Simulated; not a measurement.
# TiNi: a strain scan

The task, for TiNi: see how energy and stress answer to the strain pattern (1, -1, 0, 0, 0, 0).

Program: an electronic-structure code. Level of theory: DFT r2SCAN, scalar-relativistic, plane waves, PAW. These are calculated values, not measurements.

1 further run of the same task is left out (it didn't finish).

**1. The structure to begin with**

The structure is cubic, space group Pm-3m (No. 221). Conventional cell: a = 3.015 Å, b = 3.015 Å, c = 3.015 Å, α = 90.00°, β = 90.00°, γ = 90.00°. Ti (site symmetry m-3m) is surrounded by 8 Ni at 2.61 Å. Ni (site symmetry m-3m) has 8 Ti at 2.61 Å in its first shell of neighbours.

Structure file:

```
CELL_PARAMETERS angstrom
3.01500 0.00000 0.00000
0.00000 3.01500 0.00000
0.00000 0.00000 3.01500
ATOMIC_POSITIONS crystal
Ti 0.50000 0.50000 0.50000
Ni 0.00000 0.00000 0.00000
```

The structure comes from the Crystallography Open Database.

**2. Quick check of gap, pressure and forces**

Input file input.yaml:

```yaml
crystal:
  lattice:
    - [3.015, 0.0, 0.0]
    - [0.0, 3.015, 0.0]
    - [0.0, 0.0, 3.015]
  atoms:
    - { symbol: Ti, position: [0.5, 0.5, 0.5] }
    - { symbol: Ni, position: [0.0, 0.0, 0.0], spin: 2.0 }
basis:
  ecutwfc: 500
kpoints:
  mp_grid: { grid: [6, 6, 6] }
hamiltonian:
  xc: r2scan
scf:
  occupations: { method: gaussian, width: 0.1 }
  lower_state_search: "off"
output:
  forces: true
  stress: true
  eigenvalues: true
  populations: true
magnetization:
  spin_polarized: true
```

Command:

```bash
$ dft run input.yaml --threads 1 --pin off --max-ram 2560MiB --backend cpu --events-out ev --progress --plain --runs-dir out
```

The program printed, cut to the lines that bear on the results:

```text
Warning: RAYON_NUM_THREADS=1 ignored (pool sized by the plan → 1); use --threads N
[...]
Pseudopotentials: kind: paw
Pseudopotential: Ti, paw, valence charge 12, recommended cutoff 500 eV (meta_gga), Ti.paw
Pseudopotential: Ni, paw, valence charge 18, recommended cutoff 500 eV (meta_gga), Ni.paw
Functional definition: r2SCAN
[...]
Crystal: 2 atoms, lattice volume = 27.407 Å³
Basis set: ecut = 500 eV, 739 PW (Γ), exchange–correlation on 96×96×96 points (64 copies of the dense FFT grid, shifted against one another)
Bands: 20, of which v1, the nominal top of the filled ones, is band 15 counted from 1 (14 counted from 0)
Symmetry: 48 space group operations
Space group: Pm-3m (ITA 221), of the structure as read, at distance tolerance 3.0e-5 Å
Magnetic group: BNS 221.92 (UNI 1594), of the structure as read, at distance tolerance 3.0e-5 Å
k-points: 20 of 216
[...]
Starting moments: Σ|m| = 2 μB on 1 of 2 sites
[...]
SCF iter   1: F=-8342.599857 eV  HF=-8350.967423 eV  |F-HF|=8.37e0  |Δ(HF+E_count)|=         —  Δρ=2.02e-1 (↑7.44e-2 ↓2.02e-1)  dr2=1.01e1  dr2_τ=7.43e-2  dr2_m=3.88e0  M=0.610 μB ∫|m|=0.611 μB  β_m=0.30  ethr=3.10e-3  ⟨swp⟩=3.6  Hψ=3144  notcnv=0
[...]
spin-set hold released at iteration 5 (the charge has settled, or the pull on large starting moments outlasts its swing): the magnetisation degrees of freedom join the quasi-Newton model from the next iteration; the mixer history was flushed
[...]
SCF iter  22: F=-8350.339689 eV  HF=-8350.339689 eV  |F-HF|=4.27e-10  |Δ(HF+E_count)|=   2.83e-7  Δρ=1.66e-6 (↑1.14e-6 ↓1.66e-6)  dr2=1.66e-9  dr2_τ=7.19e-12  dr2_m=1.17e-10  M=0.946 μB ∫|m|=0.962 μB  ethr=3.33e-10  ⟨swp⟩=6.0  Hψ=3398  notcnv=0
[...]
this state was not tested for a lower state beside it, because the mixer in use, unlike msr1, does not test its closes by its own steps (another_mixer; see scf.mixing.algorithm and scf.lower_state_search)
SCF converged after 22 iterations
Magnetization: 0.9460 μB (15.4730 up, 14.5270 down)
Absolute magnetization: 0.9616 μB (∫|ρ↑−ρ↓|, with the PAW one-centre terms)
Spin contamination: 0.0069 ħ² per cell (⟨S²⟩ above its minimum at these occupations)
Per-site moments (μB) at R_I (Å): [(0.4631040932298675, 1.077064969369159), (0.3595986506527626, 1.077064969369159)]
Free energy (F): -8350.339689 eV
[...]
E sigma→0 (E₀):  -8350.333558 eV
Entropy (-TS):   -0.012261 eV (-6.130 meV/atom)
Fermi energy:    15.858006 eV
[...]
--- Forces (eV/Å), atoms counted from 1 ---
  atom   1  Ti     0.00000000    -0.00000000    -0.00000000
  atom   2  Ni    -0.00000000     0.00000000    -0.00000000
[...]
--- Stress (GPa, compression-positive) ---
       -3.609993       0.000000       0.000000
       -0.000000      -3.609993       0.000000
        0.000000       0.000000      -3.609993
  P = ⅓ Tr σ = -3.6100 GPa (-36.100 kbar)
--- Band table (eV; the first three rows and the last of 40) ---
[... band rows left out ...]
[...]
--- Löwdin populations: 2 sites ---
  site symbol       q [e]    m [muB]
     0     Ti     11.8050     0.6378
     1     Ni     17.8041     0.3060
  spilling = 0.013032 (of n_electrons = 30.000000)
```

Run time: 12 s. Hardware: 1 thread of Arm Neoverse V1, shared host; peak memory 0.36 GiB.

Per atom:

```csv
atom,moment in the atom's sphere (μB),Löwdin electrons
Ti1,0.46,11.81
Ni2,0.36,17.80
```

The Löwdin counts miss 0.39 of the 30 electrons, which the atomic orbitals do not span, so they are no charges.

No relaxation comes first: the listed cell is the starting point.

**3. The undisturbed cell**

Input file input.yaml:

```yaml
crystal:
  lattice:
    - [3.015, 0.0, 0.0]
    - [0.0, 3.015, 0.0]
    - [0.0, 0.0, 3.015]
  atoms:
    - { symbol: Ti, position: [0.5, 0.5, 0.5], spin: 0.51 }
    - { symbol: Ni, position: [0.0, 0.0, 0.0], spin: 0.4 }
basis:
  ecutwfc: 500
kpoints:
  mp_grid: { grid: [16, 16, 16] }
hamiltonian:
  xc: r2scan
scf:
  occupations: { method: gaussian, width: 0.15 }
output:
  forces: true
  stress: true
  eigenvalues: true
  populations: true
  write_density: true
  write_potential: true
  elf: true
  volumetric_format: npy
magnetization:
  spin_polarized: true
```

Command:

```bash
$ dft run input.yaml --threads 1 --pin off --max-ram 2560MiB --backend cpu --events-out ev --progress --plain --runs-dir out
```

The program printed, cut to the lines that bear on the results:

```text
Warning: RAYON_NUM_THREADS=1 ignored (pool sized by the plan → 1); use --threads N
[...]
Pseudopotentials: kind: paw
Pseudopotential: Ti, paw, valence charge 12, recommended cutoff 500 eV (meta_gga), Ti.paw
Pseudopotential: Ni, paw, valence charge 18, recommended cutoff 500 eV (meta_gga), Ni.paw
Functional definition: r2SCAN
[...]
Crystal: 2 atoms, lattice volume = 27.407 Å³
Basis set: ecut = 500 eV, 739 PW (Γ), exchange–correlation on 96×96×96 points (64 copies of the dense FFT grid, shifted against one another)
Bands: 20, of which v1, the nominal top of the filled ones, is band 15 counted from 1 (14 counted from 0)
Symmetry: 48 space group operations
Space group: Pm-3m (ITA 221), of the structure as read, at distance tolerance 3.0e-5 Å
Magnetic group: BNS 221.92 (UNI 1594), of the structure as read, at distance tolerance 3.0e-5 Å
k-points: 165 of 4096
[...]
Starting moments: Σ|m| = 0.91 μB on 2 of 2 sites
[...]
WARN: the starting moments were not kept: the SCF closed with an absolute magnetisation of 9.5e-6 μB, where they sum to 0.91 μB in size (2 sites). That is at most 0.1 of that sum. Measured as dr2_m measures the in/out step, that magnetisation stands 1.1e-10 eV from none, at or under the [...]
SCF converged after 23 iterations
Magnetization: 0.0000 μB (15.0000 up, 15.0000 down)
Absolute magnetization: 0.0000 μB (∫|ρ↑−ρ↓|, with the PAW one-centre terms)
Spin contamination: 0.0000 ħ² per cell (⟨S²⟩ above its minimum at these occupations)
Per-site moments (μB) at R_I (Å): [(-1.1623834671166912e-6, 1.077064969369159), (6.153102919420269e-6, 1.077064969369159)]
Free energy (F): -8350.340203 eV
[...]
E sigma→0 (E₀):  -8350.327228 eV
Entropy (-TS):   -0.025949 eV (-12.975 meV/atom)
Fermi energy:    15.915378 eV
[...]
--- Forces (eV/Å), atoms counted from 1 ---
  atom   1  Ti     0.00000000    -0.00000000     0.00000000
  atom   2  Ni     0.00000000    -0.00000000    -0.00000000
[...]
--- Stress (GPa, compression-positive) ---
       -4.378716      -0.000000       0.000000
        0.000000      -4.378716       0.000000
        0.000000       0.000000      -4.378716
  P = ⅓ Tr σ = -4.3787 GPa (-43.787 kbar)
--- Band table (eV; the first three rows and the last of 330) ---
[... band rows left out ...]
[...]
--- Löwdin populations: 2 sites ---
  site symbol       q [e]    m [muB]
     0     Ti     11.7938    -0.0000
     1     Ni     17.8049     0.0000
  spilling = 0.013377 (of n_electrons = 30.000000)
```

It took 71 s on 1 thread of Arm Neoverse V1, shared host; peak memory 0.53 GiB.

By site:

```csv
atom,Löwdin electrons
Ti1,11.79
Ni2,17.80
```

The Löwdin counts miss 0.40 of the 30 electrons, which the atomic orbitals do not span, so they are no charges.

Density in a lattice plane of the grid's cell (edges 3.02 and 3.02 Å, at 0.000 of the third edge), which holds Ni.

Ten even steps from '0' (0.17 e/Å³) to '9' (60.66 e/Å³):
```
764210000000000000001246
432100000000000000000123
211000000000000000000011
000000000000000000000000
000000000000000000000000
000000000000000000000000
000000000000000000000000
000000000000000000000000
000000000000000000000000
000000000000000000000000
000000000000000000000000
000000000000000000000000
000000000000000000000000
000000000000000000000000
000000000000000000000000
000000000000000000000000
211000000000000000000011
432100000000000000000123
764210000000000000001246
985210000000000000001258
```
Columns run along the first of these edges and rows up along the second, over one cell in 24 and 20 even steps from the bottom left corner. Atoms in the plane (fractional): Ni at (0.00, 0.00).

ELF in the same plane.

Values, 12 rows by 12 columns:
```
0.58 0.48 0.32 0.20 0.20 0.34 0.44 0.34 0.20 0.20 0.32 0.48
0.36 0.32 0.25 0.20 0.26 0.39 0.46 0.39 0.26 0.20 0.25 0.32
0.21 0.20 0.20 0.24 0.35 0.43 0.45 0.43 0.35 0.24 0.20 0.20
0.18 0.20 0.26 0.35 0.41 0.39 0.37 0.39 0.41 0.35 0.26 0.20
0.31 0.34 0.39 0.43 0.39 0.31 0.27 0.31 0.39 0.43 0.39 0.34
0.42 0.44 0.46 0.45 0.37 0.27 0.22 0.27 0.37 0.45 0.46 0.44
0.31 0.34 0.39 0.43 0.39 0.31 0.27 0.31 0.39 0.43 0.39 0.34
0.18 0.20 0.26 0.35 0.41 0.39 0.37 0.39 0.41 0.35 0.26 0.20
0.21 0.20 0.20 0.24 0.35 0.43 0.45 0.43 0.35 0.24 0.20 0.20
0.36 0.32 0.25 0.20 0.26 0.39 0.46 0.39 0.26 0.20 0.25 0.32
0.58 0.48 0.32 0.20 0.20 0.34 0.44 0.34 0.20 0.20 0.32 0.48
0.73 0.58 0.36 0.21 0.18 0.31 0.42 0.31 0.18 0.21 0.36 0.58
```
Columns run along the first of these edges and rows up along the second, over one cell in 12 and 12 even steps from the bottom left corner. Atoms in the plane (fractional): Ni at (0.00, 0.00).

Both are smooth fields of the valence electrons: close to the nuclei they are not physical.

Outside the cores ELF peaks at 0.46 between the atoms, 1.6 Å from Ni.

Reference values: F = -8350.3402 eV; pressure -4.38 GPa; largest force 0.000 eV/Å; gap on the mesh none (metal).

**4. Next: a strain scan**

The cell is strained by ε times the Voigt pattern (1, -1, 0, 0, 0, 0) (xx, yy, zz, yz, xz, xy; engineering shear), with fractional coordinates fixed (clamped ions). The stress on the pattern is the sum of the stress components weighted by it, tension positive.

**5. ε = -0.0600**

input.yaml: that of step 3 with these lines changed.

```diff
@@ -2,4 +2,4 @@
   lattice:
-    - [3.015, 0.0, 0.0]
-    - [0.0, 3.015, 0.0]
+    - [2.8341, 0.0, 0.0]
+    - [0.0, 3.1959, 0.0]
     - [0.0, 0.0, 3.015]
@@ -21,6 +21,2 @@
   populations: true
-  write_density: true
-  write_potential: true
-  elf: true
-  volumetric_format: npy
 magnetization:
```

Command:

```bash
$ dft run input.yaml --threads 1 --pin off --max-ram 2560MiB --backend cpu --events-out ev --progress --plain --runs-dir out
```

The program printed, cut to the lines that bear on the results:

```text
Warning: RAYON_NUM_THREADS=1 ignored (pool sized by the plan → 1); use --threads N
[...]
Pseudopotentials: kind: paw
Pseudopotential: Ti, paw, valence charge 12, recommended cutoff 500 eV (meta_gga), Ti.paw
Pseudopotential: Ni, paw, valence charge 18, recommended cutoff 500 eV (meta_gga), Ni.paw
Functional definition: r2SCAN
[...]
Crystal: 2 atoms, lattice volume = 27.308 Å³
Basis set: ecut = 500 eV, 699 PW (Γ), exchange–correlation on 96×96×96 points (64 copies of the dense FFT grid, shifted against one another)
Bands: 20, of which v1, the nominal top of the filled ones, is band 15 counted from 1 (14 counted from 0)
Symmetry: 8 space group operations
Space group: Pmmm (ITA 47), of the structure as read, at distance tolerance 3.0e-5 Å
Magnetic group: BNS 47.249 (UNI 347), of the structure as read, at distance tolerance 3.0e-5 Å
k-points: 729 of 4096
[...]
Starting moments: Σ|m| = 0.91 μB on 2 of 2 sites
[...]
Absolute magnetization: 0.7667 μB (∫|ρ↑−ρ↓|, with the PAW one-centre terms)
Spin contamination: 0.0099 ħ² per cell (⟨S²⟩ above its minimum at these occupations)
Per-site moments (μB) at R_I (Å): [(0.391065716074122, 1.0783566727748148), (0.2624262282751974, 1.0783566727748148)]
Free energy (F): -8350.325360 eV
[...]
E sigma→0 (E₀):  -8350.311079 eV
Entropy (-TS):   -0.028562 eV (-14.281 meV/atom)
Fermi energy:    15.939900 eV
[...]
--- Forces (eV/Å), atoms counted from 1 ---
  atom   1  Ti     0.00000000     0.00000000     0.00000000
  atom   2  Ni     0.00000000     0.00000000     0.00000000
[...]
--- Stress (GPa, compression-positive) ---
       -2.336124       0.000000       0.000000
        0.000000      -4.538052       0.000000
        0.000000       0.000000      -3.305974
  P = ⅓ Tr σ = -3.3934 GPa (-33.934 kbar)
--- Band table (eV; the first three rows and the last of 1458) ---
[... band rows left out ...]
[...]
--- Löwdin populations: 2 sites ---
  site symbol       q [e]    m [muB]
     0     Ti     11.8031     0.5200
     1     Ni     17.7979     0.2287
  spilling = 0.013300 (of n_electrons = 30.000000)
```

Run time: 4.6 min. Hardware: 1 thread of Arm Neoverse V1, shared host; peak memory 1 GiB.

Site by site:

```csv
atom,moment in the atom's sphere (μB),Löwdin electrons
Ti1,0.39,11.80
Ni2,0.26,17.80
```

The Löwdin counts miss 0.40 of the 30 electrons, which the atomic orbitals do not span, so they are no charges.

**6. ε = 0.0450**

input.yaml: that of step 5 with these lines changed.

```diff
@@ -2,4 +2,4 @@
   lattice:
-    - [2.8341, 0.0, 0.0]
-    - [0.0, 3.1959, 0.0]
+    - [3.150675, 0.0, 0.0]
+    - [0.0, 2.879325, 0.0]
     - [0.0, 0.0, 3.015]
```

Command:

```bash
$ dft run input.yaml --threads 1 --pin off --max-ram 2560MiB --backend cpu --events-out ev --progress --plain --runs-dir out
```

The program printed, cut to the lines that bear on the results:

```text
Warning: RAYON_NUM_THREADS=1 ignored (pool sized by the plan → 1); use --threads N
[...]
Pseudopotentials: kind: paw
Pseudopotential: Ti, paw, valence charge 12, recommended cutoff 500 eV (meta_gga), Ti.paw
Pseudopotential: Ni, paw, valence charge 18, recommended cutoff 500 eV (meta_gga), Ni.paw
Functional definition: r2SCAN
[...]
Crystal: 2 atoms, lattice volume = 27.352 Å³
Basis set: ecut = 500 eV, 707 PW (Γ), exchange–correlation on 96×96×96 points (64 copies of the dense FFT grid, shifted against one another)
Bands: 20, of which v1, the nominal top of the filled ones, is band 15 counted from 1 (14 counted from 0)
Symmetry: 8 space group operations
Space group: Pmmm (ITA 47), of the structure as read, at distance tolerance 3.0e-5 Å
Magnetic group: BNS 47.249 (UNI 347), of the structure as read, at distance tolerance 3.0e-5 Å
k-points: 729 of 4096
[...]
Starting moments: Σ|m| = 0.91 μB on 2 of 2 sites
[...]
Absolute magnetization: 0.6252 μB (∫|ρ↑−ρ↓|, with the PAW one-centre terms)
Spin contamination: 0.0078 ħ² per cell (⟨S²⟩ above its minimum at these occupations)
Per-site moments (μB) at R_I (Å): [(0.3287841921013909, 1.0777917430201043), (0.19894434776633074, 1.0777917430201043)]
Free energy (F): -8350.329195 eV
[...]
E sigma→0 (E₀):  -8350.314473 eV
Entropy (-TS):   -0.029444 eV (-14.722 meV/atom)
Fermi energy:    15.919360 eV
[...]
--- Forces (eV/Å), atoms counted from 1 ---
  atom   1  Ti     0.00000000     0.00000000     0.00000000
  atom   2  Ni    -0.00000000    -0.00000000     0.00000000
[...]
--- Stress (GPa, compression-positive) ---
       -4.674513      -0.000000       0.000000
       -0.000000      -2.951766      -0.000000
        0.000000      -0.000000      -3.647574
  P = ⅓ Tr σ = -3.7580 GPa (-37.580 kbar)
--- Band table (eV; the first three rows and the last of 1458) ---
[... band rows left out ...]
[...]
--- Löwdin populations: 2 sites ---
  site symbol       q [e]    m [muB]
     0     Ti     11.7984     0.4387
     1     Ni     17.8033     0.1711
  spilling = 0.013276 (of n_electrons = 30.000000)
```

Run time: 5.2 min. Hardware: 1 thread of Arm Neoverse V1, shared host; peak memory 1 GiB.

(Continued in part 2 of 2.)
